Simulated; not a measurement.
# CsTaB2: from a guess to a relaxed structure, part 2 of 2

Where does this trial cell of CsTaB2 go when cell and atoms are let free?

DFT PBE, scalar-relativistic, plane waves, PAW.

**4. Another rough relaxation**

The end of the coarse run is made exact in the group found at a tolerance of 0.06 Å and reduced to its primitive cell.

The input, input.yaml:

```yaml
crystal:
  lattice:
    - [3.7386984683, 0.0, 0.0]
    - [0.0, 3.7386984683, 0.0]
    - [0.0, 0.0, 7.5103235651]
  atoms:
    - { symbol: Cs, position: [0.5, 0.5, 0.0] }
    - { symbol: Ta, position: [0.0, 0.0, 0.5] }
    - { symbol: B, position: [0.5, 0.0, 0.3514041099] }
    - { symbol: B, position: [0.0, 0.5, 0.6485958901] }
basis:
  ecutwfc: 420
kpoints:
  mp_grid: { grid: [6, 6, 2] }
hamiltonian:
  xc: pbe
scf:
  occupations: { method: gaussian, width: 0.1 }
  lower_state_search: "off"
output:
  forces: true
  stress: true
  eigenvalues: true
relax:
  adjacent_minimum: "off"
  f_tol: 0.04
  max_steps: 70
  cell: { stress_tol: 0.4 }
```

Run with:

```sh
> dft run input.yaml --threads 1 --pin off --max-ram 2560MiB --backend cpu --events-out ev --progress --plain --runs-dir out
```

Standard output, cut to the lines that bear on the results:

```text
Warning: RAYON_NUM_THREADS=1 ignored (pool sized by the plan → 1); use --threads N
[...]
Pseudopotentials: kind: paw
Pseudopotential: Cs, paw, valence charge 9, recommended cutoff 420 eV (normal), Cs.paw
Pseudopotential: Ta, paw, valence charge 13, recommended cutoff 420 eV (normal), Ta.paw
Pseudopotential: B, paw, valence charge 3, recommended cutoff 420 eV (normal), B.paw
Functional definition: PBE
[...]
Crystal: 4 atoms, lattice volume = 104.978 Å³
Basis set: ecut = 420 eV, 2049 PW (Γ), exchange–correlation on 50×50×108 points (8 copies of the dense FFT grid, shifted against one another)
Bands: 18, of which v1, the nominal top of the filled ones, is band 14 counted from 1 (13 counted from 0)
Symmetry: 8 space group operations
Space group: P-4m2 (ITA 115), of the structure as read, at distance tolerance 4.7e-5 Å
k-points: 20 of 72
[...]
--- Band table (eV; the first three rows and the last of 20) ---
  k-point 0: bands = ["-60.6512", "-27.2480", "-27.2480", "-27.1128", "-16.2650", "-3.2139", "-2.3902", "-2.3902", "-1.0154", "1.4474", "4.5062", "5.0862", "5.4234", "5.4234", "8.2361", "8.3178", "8.3178", "8.7193"]
[...]
--- Relaxed structure (2 steps of the walk, 2 accepted, 1 SCFs on fresh bases) ---
  F+E_penalty+E_count = -15909.58108039 eV   max|allowed force component| = 7.078e-3 eV/Å   (the final SCF, on the basis selected at the relaxed cell)
  cell:  # Å, volume = 106.5019 Å³
    - [3.7765312222774665, -7.631872166167486e-35, 3.742844936267541e-18]
    - [5.34231051631724e-34, 3.7765312222774665, -5.723904124625614e-35]
    - [7.518653018879865e-18, -1.1498218536756138e-34, 7.467431641985285]
  atoms:
    - { symbol: Cs, position: [0.5, 0.5, 1.4444474582904269e-34] }
    - { symbol: Ta, position: [9.62964972193618e-34, 2.6727647100921956e-51, 0.49999999999999994] }
    - { symbol: B, position: [0.5, -1.3363823550460978e-51, 0.3546216967516657] }
    - { symbol: B, position: [1.7939846592197594e-19, 0.5, 0.6453783032483342] }
```

Wall time 24 s (1 thread of Arm Neoverse N1, shared host); peak memory 0.35 GiB.

Relaxation path:

| step | E - E(step 1) (eV/cell) | largest force component (eV/Å) | pressure (GPa) | volume (Å³) |
| --- | --- | --- | --- | --- |
| 1 | 0.0000 | 0.0682 | 0.33 | 104.98 |
| 2 | -0.0090 | 0.0070 | 0.17 | 106.50 |
| 3 | -0.0094 | 0.0071 | 0.17 | 106.50 |

Step 1 is the start. Step 3 repeats the geometry before it on a plane-wave basis chosen anew for that cell, so its energy need not be comparable with the rows above.

|  | before | after | change |
| --- | --- | --- | --- |
| a (Å) | 3.739 | 3.777 | +1.0 % |
| b (Å) | 3.739 | 3.777 | +1.0 % |
| c (Å) | 7.510 | 7.467 | -0.6 % |
| volume (Å³/atom) | 26.24 | 26.63 | +1.5 % |
| shortest distance (Å) | 2.177 | 2.178 | 0.0 % |
| space group (0.01 Å) | P-4m2 | P-4m2 | same |

The run keeps the 8 symmetry operations of the start, so it could not have lowered the symmetry.

**5. Another rough relaxation**

The end of the coarse run is made exact in the group found at a tolerance of 0.06 Å and reduced to its primitive cell.

The input, input.yaml:

```yaml
crystal:
  lattice:
    - [3.7765312223, 0.0, 0.0]
    - [0.0, 3.7765312223, 0.0]
    - [0.0, 0.0, 7.467431642]
  atoms:
    - { symbol: Cs, position: [0.5, 0.5, 0.0] }
    - { symbol: Ta, position: [0.0, 0.0, 0.5] }
    - { symbol: B, position: [0.5, 0.0, 0.3546216968] }
    - { symbol: B, position: [0.0, 0.5, 0.6453783032] }
basis:
  ecutwfc: 420
kpoints:
  mp_grid: { grid: [4, 4, 4] }
hamiltonian:
  xc: pbe
scf:
  occupations: { method: gaussian, width: 0.1 }
  lower_state_search: "off"
output:
  forces: true
  stress: true
  eigenvalues: true
relax:
  adjacent_minimum: "off"
  f_tol: 0.04
  max_steps: 70
  cell: { stress_tol: 0.4 }
```

Run with:

```sh
> dft run input.yaml --threads 1 --pin off --max-ram 2560MiB --backend cpu --events-out ev --progress --plain --runs-dir out
```

Standard output, cut to the lines that bear on the results:

```text
[...]
relax step   3: F+E_penalty+E_count = -15909.65355255 eV  Δ(F+E_penalty+E_count) = +1.236e-4 eV  max|allowed force component| = 3.083e-2 eV/Å  Δτ_max = 0.0000 Å  P = -0.203 GPa  Ω = 105.935 Å³  stress off target by 3.24e-1 GPa  SCF on the basis re-selected at this cell (its energy is not [...]
SCF converged after 5 iterations
Free energy (F): -15909.653553 eV
[...]
E sigma→0 (E₀):  -15909.640086 eV
Entropy (-TS):   -0.026933 eV (-6.733 meV/atom)
Fermi energy:    6.131396 eV
[...]
--- Forces (eV/Å), atoms counted from 1 ---
  atom   1  Cs     0.00000000    -0.00000000     0.00000000
  atom   2  Ta    -0.00000000    -0.00000000     0.00000000
  atom   3  B      0.00000000     0.00000000     0.03082858
  atom   4  B      0.00000000     0.00000000    -0.03082858
[...]
--- Stress (GPa, compression-positive) ---
[...]
  P = ⅓ Tr σ = -0.2029 GPa (-2.029 kbar)
--- Band table (eV; the first three rows and the last of 18) ---
  k-point 0: bands = ["-60.6741", "-27.2713", "-27.2713", "-27.1170", "-16.1838", "-3.1504", "-2.2782", "-2.2782", "-1.0060", "1.4643", "4.5140", "5.1005", "5.4341", "5.4341", "8.3070", "8.3688", "8.3688", "8.7852"]
[...]
--- Relaxed structure (2 steps of the walk, 2 accepted, 1 SCFs on fresh bases) ---
  F+E_penalty+E_count = -15909.65355255 eV   max|allowed force component| = 3.083e-2 eV/Å   (the final SCF, on the basis selected at the relaxed cell)
  cell:  # Å, volume = 105.9354 Å³
    - [3.758065679614223, 1.5344324002575026e-34, -6.137729601030011e-34]
    - [1.5344324002575026e-34, 3.758065679614223, 0.0]
    - [-1.2136289503482e-33, 0.0, 7.500883659832121]
  atoms:
    - { symbol: Cs, position: [0.5, 0.5, 0.0] }
    - { symbol: Ta, position: [1.2749331536138456e-34, 1.0295115178936058e-84, 0.5] }
    - { symbol: B, position: [0.5, -4.644964760618105e-69, 0.3522714666382518] }
    - { symbol: B, position: [2.2948796765049215e-34, 0.5, 0.6477285333617481] }
```

It took 22 s on 1 thread of Arm Neoverse N1, shared host; peak memory 0.34 GiB.

**6. Final relaxation**

The end of the coarse run is made exact in the group found at a tolerance of 0.06 Å and reduced to its primitive cell.

The input, input.yaml:

```yaml
crystal:
  lattice:
    - [3.7580656796, 0.0, 0.0]
    - [0.0, 3.7580656796, 0.0]
    - [0.0, 0.0, 7.5008836598]
  atoms:
    - { symbol: Cs, position: [0.5, 0.5, 0.0] }
    - { symbol: Ta, position: [0.0, 0.0, 0.5] }
    - { symbol: B, position: [0.5, 0.0, 0.3522714666] }
    - { symbol: B, position: [0.0, 0.5, 0.6477285334] }
basis:
  ecutwfc: 420
kpoints:
  mp_grid: { grid: [12, 12, 6] }
hamiltonian:
  xc: pbe
scf:
  occupations: { method: gaussian, width: 0.1 }
output:
  forces: true
  stress: true
  eigenvalues: true
relax:
  adjacent_minimum: "off"
  f_tol: 0.01
  max_steps: 80
  cell: { stress_tol: 0.05 }
```

Run with:

```sh
> dft run input.yaml --threads 1 --pin off --max-ram 2560MiB --backend cpu --events-out ev --progress --plain --runs-dir out
```

Standard output, cut to the lines that bear on the results:

```text
Warning: RAYON_NUM_THREADS=1 ignored (pool sized by the plan → 1); use --threads N
[...]
[... 5 set-up lines as earlier in the session ...]
[...]
Crystal: 4 atoms, lattice volume = 105.935 Å³
Basis set: ecut = 420 eV, 2065 PW (Γ), exchange–correlation on 54×54×108 points (8 copies of the dense FFT grid, shifted against one another)
Bands: 18, of which v1, the nominal top of the filled ones, is band 14 counted from 1 (13 counted from 0)
[... 2 set-up lines as earlier in the session ...]
k-points: 112 of 864 (time reversal used)
[...]
  k-point 0: bands = ["-60.6772", "-27.2760", "-27.2760", "-27.1265", "-16.2217", "-3.1852", "-2.3521", "-2.3521", "-1.0183", "1.4490", "4.5151", "5.1004", "5.4221", "5.4221", "8.2866", "8.3017", "8.3017", "8.7495"]
[...]
--- Relaxed structure (3 steps of the walk, 3 accepted, 1 SCFs on fresh bases) ---
  F+E_penalty+E_count = -15909.62078446 eV   max|allowed force component| = 3.994e-3 eV/Å   (the final SCF, on the basis selected at the relaxed cell)
  cell:  # Å, volume = 106.4094 Å³
    - [3.7804568752841496, -3.059293378927724e-34, 2.635195230476422e-18]
    - [-3.8241167236596545e-34, 3.7804568752841496, -3.6329108874766713e-34]
    - [5.259698613561054e-18, -7.251081869405677e-34, 7.445457675002393]
  atoms:
    - { symbol: Cs, position: [0.49999999999999994, 0.49999999999999994, 1.2037062152420224e-34] }
    - { symbol: Ta, position: [-2.8888949165808538e-34, 7.687185810143535e-35, 0.49999999999999994] }
    - { symbol: B, position: [0.49999999999999994, 7.687185810143535e-35, 0.35376184477012845] }
    - { symbol: B, position: [8.256477139312805e-20, 0.49999999999999994, 0.6462381552298716] }
```

Run time: 3.2 min. Hardware: 1 thread of Arm Neoverse N1, shared host; peak memory 0.49 GiB.

Relaxation path:

```
step  energy from step 1 (eV/cell)  largest force component (eV/Å)  pressure (GPa)  volume (Å³)
   1                        0.0000                          0.0366            0.00       105.94
   2                       -0.0013                          0.0070            0.09       106.15
   3                       -0.0015                          0.0040            0.03       106.41
   4                       -0.0017                          0.0040            0.04       106.41
```

Step 1 is the start. Step 4 repeats the geometry before it on a plane-wave basis chosen anew for that cell, so its energy need not be comparable with the rows above.

|  | before | after | change |
| --- | --- | --- | --- |
| a (Å) | 3.758 | 3.780 | +0.6 % |
| b (Å) | 3.758 | 3.780 | +0.6 % |
| c (Å) | 7.501 | 7.445 | -0.7 % |
| volume (Å³/atom) | 26.48 | 26.60 | +0.4 % |
| shortest distance (Å) | 2.181 | 2.181 | 0.0 % |
| space group (0.01 Å) | P-4m2 | P-4m2 | same |

The run keeps the 8 symmetry operations of the start, so it could not have lowered the symmetry.

**7. Summary of results**

This closing draws on all 2 parts. Changes of volume or cell count from the first structure of part 1.

```
                              quantity                                                                      value
symmetry at the end (tolerance 0.05 Å)                                                space group P-4m2 (No. 115)
                     conventional cell  a = 3.780 Å, b = 3.780 Å, c = 7.445 Å, α = 90.00°, β = 90.00°, γ = 90.00°
                                volume                                                              26.60 Å³/atom
              energy over the elements                                                              +1.31 eV/atom
                       gap on the mesh                                                               none (metal)
```

What this shows: The space group P-4m2 (No. 115) is kept, and the volume per atom grows by 21.0 % from the first guess. The formation energy is positive, so the separate elements lie lower. No finished test with a distortion of lower symmetry is shown, so the end may be a saddle point. Spin-orbit coupling is left out for Ta.
